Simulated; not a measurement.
**NaNb: what a guessed cell relaxes into**

Where does this trial cell of NaNb go when cell and atoms are let free?

Method: DFT PBE, scalar-relativistic, plane waves, PAW.

### Step 1. Starting point

It takes space group Pm-3m (No. 221, cubic). Conventional cell: a = 3.429 Å, b = 3.429 Å, c = 3.429 Å, α = 90.00°, β = 90.00°, γ = 90.00°. Na (site symmetry m-3m) is surrounded by 8 Nb at 2.97 Å. Nb (site symmetry m-3m) has 8 Na at 2.97 Å as nearest neighbours.

Coordinates:

```
CELL_PARAMETERS angstrom
3.42931 0.00000 0.00000
0.00000 3.42931 0.00000
0.00000 0.00000 3.42931
ATOMIC_POSITIONS crystal
Na 0.00000 0.00000 0.00000
Nb 0.50000 0.50000 0.50000
```

Recipe of the guess: species swapped into a database cell of TiPd (Pm-3m, No. 221), with Nb on the Ti sites and Na on the Pd sites. The dimensions are guesses.

### Step 2. Probe: one point on a coarse mesh

input.yaml reads:

```yaml
crystal:
  lattice:
    - [3.42930935, 0.0, 0.0]
    - [0.0, 3.42930935, 0.0]
    - [0.0, 0.0, 3.42930935]
  atoms:
    - { symbol: Na, position: [0.0, 0.0, 0.0] }
    - { symbol: Nb, position: [0.5, 0.5, 0.5] }
basis:
  ecutwfc: 420
kpoints:
  mp_grid: { grid: [6, 6, 6] }
hamiltonian:
  xc: pbe
scf:
  occupations: { method: gaussian, width: 0.1 }
  lower_state_search: "off"
output:
  forces: true
  stress: true
  eigenvalues: true
```

The run is started by

```console
dft run input.yaml --threads 1 --pin off --max-ram 2560MiB --backend cpu --events-out ev --progress --plain --runs-dir out
```

Output:

```text
Warning: RAYON_NUM_THREADS=1 ignored (pool sized by the plan → 1); use --threads N
Engine: dft, aarch64-unknown-linux-gnu
Pseudopotentials: kind: paw
Pseudopotential: Na, paw, valence charge 9, recommended cutoff 420 eV (normal), Na.paw
Pseudopotential: Nb, paw, valence charge 13, recommended cutoff 420 eV (normal), Nb.paw
Functional definition: PBE
  parameter kappa = 0.804
  parameter beta = 0.06672455060314922
  exchange = pbe_x(kappa = kappa, mu = beta*pi^2/3)
  correlation = pbe_c(beta = beta)
Crystal: 2 atoms, lattice volume = 40.329 Å³
Basis set: ecut = 420 eV, 751 PW (Γ), exchange–correlation on 48×48×48 points (8 copies of the dense FFT grid, shifted against one another)
Bands: 15, of which v1, the nominal top of the filled ones, is band 11 counted from 1 (10 counted from 0)
Symmetry: 48 space group operations
Space group: Pm-3m (ITA 221), of the structure as read, at distance tolerance 3.4e-5 Å
k-points: 20 of 216
Non-local potential: Na, projectors of the file, l = 0: 3, l = 1: 2, l = 2: 1
Non-local potential: Nb, projectors of the file, l = 0: 3, l = 1: 2, l = 2: 2, l = 3: 1
PAW form: soft (Blöchl's): semilocal exchange-correlation on the pseudo side does not see the compensation charge
PAW one-centre angular grid: Na, 110 points (default); XC on 64 Gauss nodes
PAW one-centre angular grid: Nb, 590 points (default); XC on 64 Gauss nodes
Initial density: superposition of atomic densities (neutral atoms: chi_scale 0, normalization atom), corrected by the library's trained network
Initial wavefunctions: pseudopotential atomic-orbital guess
Functional: x = pbe(κ = 0.804, μ = 0.2195149727645171), c = pbe(β = 0.06672455060314922)
SCF iter   1: F=—  HF=-6035.646198 eV  |F-HF|=—  |Δ(HF+E_count)|=         —  Δρ=2.60e-3  dr2=9.47e-4  ethr=1.77e-3  ⟨swp⟩=5.0  Hψ=1415  notcnv=0
preconditioner: auto → none  [insulator: Δε(μ)=0.125 eV  Ē_g=3.363 eV  σ=0.100 eV  W_gap=0.56  n_scr=6 (ndim 8)  ℏωp=14.3 eV  f_vac=0.000  D(μ)=1.82/eV (n_scr^D=18)  ε∞_Penn≈19.1]
SCF iter   2: F=—  HF=-6035.646724 eV  |F-HF|=—  |Δ(HF+E_count)|=   5.26e-4  Δρ=1.28e-3  dr2=2.07e-4  ethr=4.30e-6  ⟨swp⟩=2.3  Hψ=609  notcnv=0
SCF iter   3: F=—  HF=-6035.646805 eV  |F-HF|=—  |Δ(HF+E_count)|=   8.08e-5  Δρ=4.17e-4  dr2=9.96e-5  ethr=9.41e-7  ⟨swp⟩=2.1  Hψ=381  notcnv=0
SCF iter   4: F=—  HF=-6035.646768 eV  |F-HF|=—  |Δ(HF+E_count)|=   3.64e-5  Δρ=4.54e-5  dr2=3.78e-7  ethr=4.53e-7  ⟨swp⟩=2.1  Hψ=461  notcnv=0
iter 5 did not close the SCF: its close was put off for the readings that it lacked (scf_convergence_deferred on its scf_iter line)
SCF iter   5: F=-6035.646768 eV  HF=-6035.646768 eV  |F-HF|=1.32e-8  |Δ(HF+E_count)|=   9.31e-8  Δρ=1.19e-5  dr2=1.93e-8  ethr=1.72e-9  ⟨swp⟩=2.2  Hψ=513  notcnv=0
SCF iter   6: F=-6035.646768 eV  HF=-6035.646768 eV  |F-HF|=2.38e-10  |Δ(HF+E_count)|=   1.49e-8  Δρ=1.83e-6  dr2=2.93e-10  ethr=8.79e-11  ⟨swp⟩=2.1  Hψ=851  notcnv=0
SCF 1 converged in 6 iterations: F = -6035.646768 eV  dr2 = 2.93e-10
SCF converged after 6 iterations
Free energy (F): -6035.646768 eV
Harris-Foulkes:  -6035.646768 eV  (|F-HF|=2.38e-10)
Internal energy: -6035.637729 eV  (E = F + TS)
E sigma→0 (E₀):  -6035.642249 eV
Entropy (-TS):   -0.009039 eV (-4.519 meV/atom)
Fermi energy:    10.131857 eV
--- Per-component energies (eV) ---
  E_band       = -323.827762
  E_kinetic    = 511.057656
  E_local      = -2039.761688  (includes V_loc(G=0)·N_el)
  E_nonlocal   = 238.184728
  E_hartree    = 686.437439
  E_xc         = -211.727800
  E_vxc        = -259.313005  (∫ρ·V_xc dr)
  E_paw        = -3336.627236  (= ΣΔE_a)
  E_vpaw       = -146.870004  (= ΣTr[D̂ρ^β])
  E_aug_tail   = -0.000006  (compensation charges beyond the density's cutoff)
  E_ewald      = -1883.200822
  E_smearing   = -0.009039  (= −TS)
  E_closure    = -0.000000  (closes the sum)
  Σ components = -6035.646768   (vs F -6035.646768, Δ=0.00e0)
--- Forces (eV/Å), atoms counted from 1 ---
  atom   1  Na    -0.00000000    -0.00000000     0.00000000
  atom   2  Nb     0.00000000    -0.00000000     0.00000000
  max |Σ_I F_I| component: 1.88e-29 eV/Å
--- Stress (GPa, compression-positive) ---
        0.549853      -0.000000       0.000000
        0.000000       0.549853       0.000000
        0.000000       0.000000       0.549853
  P = ⅓ Tr σ = 0.5499 GPa (5.499 kbar)
--- Band table (eV; the first three rows and the last of 20) ---
  k-point 0: bands = ["-45.0615", "-40.9670", "-21.0236", "-21.0236", "-21.0236", "-12.8979", "-12.8979", "-12.8979", "5.0890", "8.5232", "8.5232", "11.8682", "11.8682", "11.8682", "18.2141"]
  k-point 1: bands = ["-45.0586", "-40.9667", "-21.0638", "-21.0197", "-21.0197", "-12.9151", "-12.8982", "-12.8982", "5.5151", "8.6442", "8.7699", "11.5068", "11.5068", "11.9082", "16.5221"]
  k-point 2: bands = ["-45.0527", "-40.9660", "-21.1434", "-21.0118", "-21.0118", "-12.9493", "-12.8990", "-12.8990", "6.5771", "8.9083", "9.1984", "10.9128", "10.9128", "11.9903", "14.4288"]
  k-point 19: bands = ["-45.0283", "-40.9605", "-21.1492", "-21.1492", "-21.1492", "-12.9528", "-12.9528", "-12.9528", "8.7147", "8.7147", "8.7147", "12.9833", "12.9833", "14.3981", "14.3981"]
```

Wall time 0.67 s (1 thread of Arm Neoverse V2, shared host); peak memory 0.27 GiB.

Read-out: pressure 0.5 GPa, largest force 0.00 eV/Å, gap on this mesh none (metal). The relaxation goes to the converged mesh at once.

### Step 3. Spin check on a coarse mesh

input.yaml, as its differences from that of step 2:

```diff
@@ -7,3 +7,3 @@
     - { symbol: Na, position: [0.0, 0.0, 0.0] }
-    - { symbol: Nb, position: [0.5, 0.5, 0.5] }
+    - { symbol: Nb, position: [0.5, 0.5, 0.5], spin: 1.0 }
 basis:
@@ -21 +21,4 @@
   eigenvalues: true
+  populations: true
+magnetization:
+  spin_polarized: true
```

The run is started by

```console
dft run input.yaml --threads 1 --pin off --max-ram 2560MiB --backend cpu --events-out ev --progress --plain --runs-dir out
```

Output:

```text
[... 48 lines left out ...]
SCF 1 converged in 16 iterations: F = -6035.646768 eV  dr2 = 2.00e-13
SCF converged after 16 iterations
Magnetization: -0.0000 μB (11.0000 up, 11.0000 down)
Absolute magnetization: 0.0000 μB (∫|ρ↑−ρ↓|, with the PAW one-centre terms)
Spin contamination: 0.0000 ħ² per cell (⟨S²⟩ above its minimum at these occupations)
Per-site moments (μB) at R_I (Å): [(-1.6365477977229966e-7, 1.2250709684958943), (-1.501720265270606e-6, 1.2250709684958943)]
Free energy (F): -6035.646768 eV
Harris-Foulkes:  -6035.646768 eV  (|F-HF|=1.09e-11)
Internal energy: -6035.637729 eV  (E = F + TS)
E sigma→0 (E₀):  -6035.642249 eV
Entropy (-TS):   -0.009039 eV (-4.519 meV/atom)
Fermi energy:    10.131858 eV
--- Per-component energies (eV) ---
  E_band       = -323.827701
  E_kinetic    = 511.057579
  E_local      = -2039.761604  (includes V_loc(G=0)·N_el)
  E_nonlocal   = 238.184715
  E_hartree    = 686.437398
  E_xc         = -211.727783
  E_vxc        = -259.312983  (∫ρ·V_xc dr)
  E_paw        = -3336.627207  (= ΣΔE_a)
  E_vpaw       = -146.870187  (= ΣTr[D̂ρ^β])
  E_aug_tail   = -0.000006  (compensation charges beyond the density's cutoff)
  E_ewald      = -1883.200822
  E_smearing   = -0.009039  (= −TS)
  E_closure    = 0.000000  (closes the sum)
  Σ components = -6035.646768   (vs F -6035.646768, Δ=0.00e0)
--- Forces (eV/Å), atoms counted from 1 ---
  atom   1  Na    -0.00000000     0.00000000    -0.00000000
  atom   2  Nb     0.00000000     0.00000000     0.00000000
  max |Σ_I F_I| component: 3.59e-29 eV/Å
--- Stress (GPa, compression-positive) ---
        0.549839       0.000000       0.000000
       -0.000000       0.549839       0.000000
        0.000000       0.000000       0.549839
  P = ⅓ Tr σ = 0.5498 GPa (5.498 kbar)
--- Band table (eV; the first three rows and the last of 40) ---
  k-point 0 ↑: bands = ["-45.0615", "-40.9670", "-21.0236", "-21.0236", "-21.0236", "-12.8979", "-12.8979", "-12.8979", "5.0890", "8.5232", "8.5232", "11.8682", "11.8682", "11.8682", "18.2141", "18.2141"]
  k-point 1 ↑: bands = ["-45.0586", "-40.9667", "-21.0638", "-21.0197", "-21.0197", "-12.9151", "-12.8982", "-12.8982", "5.5151", "8.6442", "8.7699", "11.5068", "11.5068", "11.9082", "16.5221", "18.8168"]
  k-point 2 ↑: bands = ["-45.0527", "-40.9660", "-21.1434", "-21.0118", "-21.0118", "-12.9493", "-12.8990", "-12.8990", "6.5771", "8.9083", "9.1984", "10.9128", "10.9128", "11.9903", "14.4288", "18.8358"]
  k-point 19 ↓: bands = ["-45.0283", "-40.9605", "-21.1492", "-21.1492", "-21.1492", "-12.9528", "-12.9528", "-12.9528", "8.7147", "8.7147", "8.7147", "12.9833", "12.9833", "14.3981", "14.3981", "14.3981"]
--- Löwdin populations: 2 sites ---
  site symbol       q [e]    m [muB]
     0     Na      8.6396    -0.0000
     1     Nb     13.2661    -0.0000
  spilling = 0.004287 (of n_electrons = 22.000000)
```

It took 2.4 s on 1 thread of Arm Neoverse V2, shared host; peak memory 0.27 GiB.

Per atom:

```tsv
atom	Löwdin electrons
Na1	8.64
Nb2	13.27
```

The same cell is solved with trial moments on Nb. The largest site moment that stays is 0.00 μB and the cell's total 0.00 μB. The workflow keeps spin only above 0.25 μB on a site, so the next run goes without spin.

[end of part 1 of 2]
